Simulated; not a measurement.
**Sb: response to strain**

Aim: deform Sb (equal xx and yy strain of +2 %) and compute stress, forces and field gradients with LAPW, PAW and all-electron datasets made for the crystal.

Program: an electronic-structure code. Level of theory: DFT PBE, scalar-relativistic. These are calculated values, not measurements.

### 1 The system as given

The structure is tetragonal, space group I4/mmm (No. 139). Conventional cell: a = 3.010 Å, b = 3.010 Å, c = 4.960 Å, α = 90.00°, β = 90.00°, γ = 90.00°. Sb (site symmetry 4/mmm) is surrounded by 12 Sb at 3.01 to 3.27 Å.

As a file:

```xyz
1
Lattice="-1.5050 1.5050 2.4800 1.5050 -1.5050 2.4800 1.5050 1.5050 -2.4800" Properties=species:S:1:pos:R:3 pbc="T T T"
Sb    0.0000    0.0000    0.0000
```

### 2 The deformed structure

Space group I4/mmm before, I4/mmm after.

### 3 Full-potential LAPW

Input file input.yaml:

```yaml
crystal:
  lattice:
    - [-1.5351, 1.5351, 2.48]
    - [1.5351, -1.5351, 2.48]
    - [1.5351, 1.5351, -2.48]
  atoms:
    - { symbol: Sb, position: [0.0, 0.0, 0.0] }
kpoints:
  mp_grid: { grid: [19, 19, 19] }
  band_path:
    path:
      - [0.0, 0.0, 0.0]
      - [0.0, 0.0, 0.5]
      - [0.25, 0.25, 0.25]
      - [0.0, 0.5, 0.0]
      - [0.0, 0.0, 0.0]
      - [0.5, 0.5, -0.5]
      - [0.345787754, 0.654212246, -0.345787754]
      - [-0.345787754, 0.345787754, 0.345787754]
      - [0.0, 0.0, 0.0]
    npoints: 5
scf:
  occupations: { method: fermi_dirac, width: 0.05 }
hamiltonian:
  xc: pbe
  pseudopotentials: { kind: all_electron, lapw: { basis_error: 0.00025 } }
output:
  forces: true
  stress: true
  eigenvalues: true
```

Run with:

```bash
$ dft run input.yaml --threads 1 --pin off --max-ram 3072MiB --backend cpu --events-out ev --progress --plain --runs-dir out
```

The program printed (excerpt; [...] marks lines left out):

```text
LAPW: plane waves up to 7.818 Å⁻¹, error target 2.5e-4 eV per atom; small_component_spin mean_spin; Sb in spheres of 1.535 Å, 23 of its electrons in bands, Dirac shells []
[...]
Pseudopotentials: kind: all_electron
Pseudopotential: Sb, LAPW, valence charge 23, Koelling and Harmon's equation, gaussian nucleus
Functional definition: PBE
[...]
Crystal: 1 atoms, lattice volume = 23.377 Å³
Basis set: ecut = 232.85965320028325 eV, 195 PW (Γ), FFT grids on a1+a3, a2+a3, a3, exchange–correlation at level 2
Bands: 16, of which v1, the nominal top of the filled ones, is band 12 counted from 1 (11 counted from 0)
Symmetry: 16 space group operations
Space group: I4/mmm (ITA 139), of the structure as read, at distance tolerance 2.9e-5 Å
k-points: 550 of 6859
[...]
SCF iter   1: F=—  HF=-176367.736509 eV  |F-HF|=—  |Δ(HF+E_count)|=         —  Δρ=6.54e-3  dr2=6.53e-3  ethr=2.83e-5  ⟨swp⟩=3.5  Hψ=63530  notcnv=0
[...]
SCF iter   7: F=-176367.728953 eV  HF=-176367.728953 eV  |F-HF|=0.00e0  |Δ(HF+E_count)|=   6.18e-8  Δρ=7.93e-6  dr2=1.93e-8  ethr=1.44e-9  ⟨swp⟩=2.1  Hψ=24621  notcnv=0
[...]
NSCF: frozen V_eff on 41 k-points
SCF converged after 7 iterations
Free energy (F): -176367.728953 eV
[...]
E sigma→0 (E₀):  -176367.726672 eV
Entropy (-TS):   -0.004563 eV (-4.563 meV/atom)
Fermi energy:    17.558906 eV
[...]
--- Forces (eV/Å), atoms counted from 1 ---
  atom   1  Sb    -0.00000000     0.00000000    -0.00000000
[...]
--- Stress (GPa, compression-positive) ---
       14.118851       0.000000       0.000000
        0.000000      14.118851       0.000000
        0.000000       0.000000      13.922469
  P = ⅓ Tr σ = 14.0534 GPa (140.534 kbar)
--- Band table (eV; the first three rows and the last of 550) ---
  k-point 0: bands = ["-127.0551", "-80.0357", "-80.0233", "-80.0233", "-11.9690", "-11.8908", "-11.8802", "-11.8802", "-11.8057", "3.3873", "23.7810", "23.9558", "23.9558", "27.8421", "28.2572", "29.1741"]
[...]
```

Run time: 48 s. Hardware: 1 thread of Arm Neoverse V1, shared host; peak memory 0.7 GiB.

Result: pressure 14.05 GPa; no gap.

### 4 PAW with frozen cores

Input file input.yaml:

```yaml
crystal:
  lattice:
    - [-1.5351, 1.5351, 2.48]
    - [1.5351, -1.5351, 2.48]
    - [1.5351, 1.5351, -2.48]
  atoms:
    - { symbol: Sb, position: [0.0, 0.0, 0.0] }
kpoints:
  mp_grid: { grid: [19, 19, 19] }
scf:
  occupations: { method: fermi_dirac, width: 0.05 }
hamiltonian:
  xc: pbe
  pseudopotentials: { kind: paw }
output:
  forces: true
  stress: true
  eigenvalues: true
  efg: { contact_densities: true }
  write_density: true
  write_potential: true
  elf: true
  volumetric_format: npy
```

Run with:

```bash
$ dft run input.yaml --threads 1 --pin off --max-ram 3072MiB --backend cpu --events-out ev --progress --plain --runs-dir out
```

The program printed (excerpt; [...] marks lines left out):

```text
Sb: output.efg is read without spin–orbit coupling, which moves field gradients at and beside such atoms by some per cent and up to a factor of two; PAW files take it under magnetization.noncollinear and magnetization.spin_orbit
[...]
Pseudopotentials: kind: paw
Pseudopotential: Sb, paw, valence charge 15, recommended cutoff 420 eV (normal)
[... 1 set-up line as earlier in the session ...]
[...]
Crystal: 1 atoms, lattice volume = 23.377 Å³
Basis set: ecut = 420 eV, 461 PW (Γ), exchange–correlation on 48×48×48 points (8 copies of the dense FFT grid, shifted against one another)
Bands: 12, of which v1, the nominal top of the filled ones, is band 8 counted from 1 (7 counted from 0)
[... 2 set-up lines as earlier in the session ...]
k-points: 550 of 6859
[...]
SCF converged after 6 iterations
Free energy (F): -6484.026392 eV
[...]
E sigma→0 (E₀):  -6484.024110 eV
Entropy (-TS):   -0.004565 eV (-4.565 meV/atom)
Fermi energy:    14.155514 eV
[...]
--- Forces (eV/Å), atoms counted from 1 ---
  atom   1  Sb    -0.00000000     0.00000000     0.00000000
[...]
--- Stress (GPa, compression-positive) ---
       14.115111       0.000000       0.000000
        0.000000      14.115111       0.000000
        0.000000      -0.000000      13.923161
  P = ⅓ Tr σ = 14.0511 GPa (140.511 kbar)
--- PAW observables at the nuclei: V_zz in 10²¹ V/m², potentials from the cell's mean, atoms counted from 1 ---
  atom   1  Sb V_zz =    +3.310392   η = 0.0000   by run symmetry: allowed
            electrostatic potential = -8414.611557 V   contact ρ = 1350143.419786 e/Å³
--- Band table (eV; the first three rows and the last of 550) ---
  k-point 0: bands = ["-15.3616", "-15.2851", "-15.2741", "-15.2741", "-15.1983", "-0.0187", "20.3807", "20.5565", "20.5565", "24.4448", "24.8352", "25.7525"]
[...]
```

Wall time 13 s (1 thread of Arm Neoverse V1, shared host); peak memory 0.46 GiB.

Read from it: pressure 14.05 GPa; no gap; Vzz Sb 3.31 (η = 0.00) (10²¹ V/m²).

The fields are shown in the conventional cell of this run's space group, carried over from its grid by interpolation.

Density in a lattice plane of the grid's cell (edges 3.07 and 4.96 Å, at 0.000 of the third edge), which holds Sb.

Ten even steps from '0' (0.08 e/Å³) to '9' (23.09 e/Å³):
```
65200000000025
22100000000012
00000000000000
00000000000000
00000000000000
00000000000000
00000000000000
00000000000000
00000000000000
00000000000000
00000000000000
00000000000000
00000000000000
00000000000000
00000000000000
00000000000000
00000000000000
22100000000012
65200000000025
97310000000137
```
Columns run along the first of these edges and rows up along the second, over one cell in 14 and 20 even steps from the bottom left corner. Atoms in the plane (fractional): Sb at (0.00, 0.00).

ELF in the same plane.

Values, 12 rows by 8 columns:
```
0.03 0.11 0.35 0.43 0.39 0.43 0.35 0.11
0.33 0.36 0.40 0.37 0.27 0.37 0.40 0.36
0.41 0.40 0.34 0.23 0.20 0.23 0.34 0.40
0.23 0.22 0.22 0.25 0.27 0.25 0.22 0.22
0.11 0.14 0.24 0.35 0.39 0.35 0.24 0.14
0.09 0.14 0.27 0.40 0.45 0.40 0.27 0.14
0.11 0.14 0.24 0.35 0.39 0.35 0.24 0.14
0.23 0.22 0.22 0.25 0.27 0.25 0.22 0.22
0.41 0.40 0.34 0.23 0.20 0.23 0.34 0.40
0.33 0.36 0.40 0.37 0.27 0.37 0.40 0.36
0.03 0.11 0.35 0.43 0.39 0.43 0.35 0.11
0.00 0.01 0.30 0.42 0.45 0.42 0.30 0.01
```
Columns run along the first of these edges and rows up along the second, over one cell in 8 and 12 even steps from the bottom left corner. Atoms in the plane (fractional): Sb at (0.00, 0.00).

Both are smooth fields of the valence electrons: close to the nuclei they are not physical.

Maxima of ELF outside the ion cores: 0.46 on the Sb–Sb line, 1.3 Å from Sb.

### 5 Datasets made for this crystal

input.yaml, as its differences from that of step 4:

```diff
@@ -13,3 +13,3 @@
   xc: pbe
-  pseudopotentials: { kind: paw }
+  pseudopotentials: { kind: all_electron, datasets: crystal }
 output:
@@ -19,5 +19 @@
   efg: { contact_densities: true }
-  write_density: true
-  write_potential: true
-  elf: true
-  volumetric_format: npy
```

Run with:

```bash
$ dft run input.yaml --threads 1 --pin off --max-ram 3072MiB --backend cpu --events-out ev --progress --plain --runs-dir out
```

The program printed (excerpt; [...] marks lines left out):

```text
[...]
Sb: output.efg is read without spin–orbit coupling, which moves field gradients at and beside such atoms by some per cent and up to a factor of two; PAW files take it under magnetization.noncollinear and magnetization.spin_orbit
[...]
[... 1 set-up line as earlier in the session ...]
Pseudopotential: Sb, paw, valence charge 15, recommended cutoff 180 eV (normal), Koelling and Harmon's equation, gaussian nucleus
[... 1 set-up line as earlier in the session ...]
[...]
Crystal: 1 atoms, lattice volume = 23.377 Å³
Basis set: ecut = 180 eV, 129 PW (Γ), exchange–correlation on 30×30×30 points (8 copies of the dense FFT grid, shifted against one another)
Bands: 7, of which v1, the nominal top of the filled ones, is band 3 counted from 1 (2 counted from 0)
[... 2 set-up lines as earlier in the session ...]
k-points: 550 of 6859
[...]
Fermi energy:    17.558891 eV
[...]
  The terms above E_closure are by the made datasets' own strengths, without shells solved beside the bands.
--- Forces (eV/Å), atoms counted from 1 ---
  atom   1  Sb     0.00000000     0.00000000    -0.00000000
[...]
--- Stress (GPa, compression-positive) ---
       14.118236      -0.000000      -0.000000
       -0.000000      14.118236      -0.000000
       -0.000000      -0.000000      13.922501
  P = ⅓ Tr σ = 14.0530 GPa (140.530 kbar)
  It holds what live shells' own plane waves past their cutoff add
--- PAW observables at the nuclei: V_zz in 10²¹ V/m², potentials from the cell's mean, atoms counted from 1 ---
  atom   1  Sb V_zz =    +3.412040   η = 0.0000   by run symmetry: allowed
            electrostatic potential = -8414.535332 V   contact ρ = 1350028.393336 e/Å³
--- Band table (eV; the first three rows and the last of 550) ---
  k-point 0: bands = ["3.3873", "23.7810", "23.9557", "23.9557", "27.8421"]
[...]
```

Run time: 14 s. Hardware: 1 thread of Arm Neoverse V1, shared host; peak memory 0.44 GiB.

In short: pressure 14.05 GPa; no gap; Vzz Sb 3.41 (η = 0.00) (10²¹ V/m²).

### 6 Stress and forces compared

Stress (GPa, compression positive):

| method | xx | yy | zz | yz | xz | xy |
| --- | --- | --- | --- | --- | --- | --- |
| LAPW | 14.12 | 14.12 | 13.92 | 0.00 | 0.00 | 0.00 |
| PAW | 14.12 | 14.12 | 13.92 | 0.00 | 0.00 | 0.00 |
| crystal datasets | 14.12 | 14.12 | 13.92 | 0.00 | 0.00 | 0.00 |

| method | pressure (GPa) | Vzz Sb (10²¹ V/m²) | SCF cycles, all passes |
| --- | --- | --- | --- |
| LAPW | 14.05 | – | 7 |
| PAW | 14.05 | 3.31 | 6 |
| crystal datasets | 14.05 | 3.41 | 6 |

### 7 Results

```
                                 quantity                                              value
                                 pressure  LAPW 14.05, PAW 14.05, crystal datasets 14.05 GPa
largest shear or deviatoric stress (LAPW)                                           0.13 GPa
```

What this shows: The largest part of the stress beyond the pressure is 0.13 GPa in size, in the zz component. No run of the undeformed cell stands beside it, so the pressure holds what the given cell had before the change. PAW: stress within 0.01 GPa of LAPW. Crystal datasets: stress within 0.01 GPa of LAPW. Spin-orbit coupling is left out, though the cell holds Sb; in elements this heavy it can shift bands and gaps by tenths of an eV.
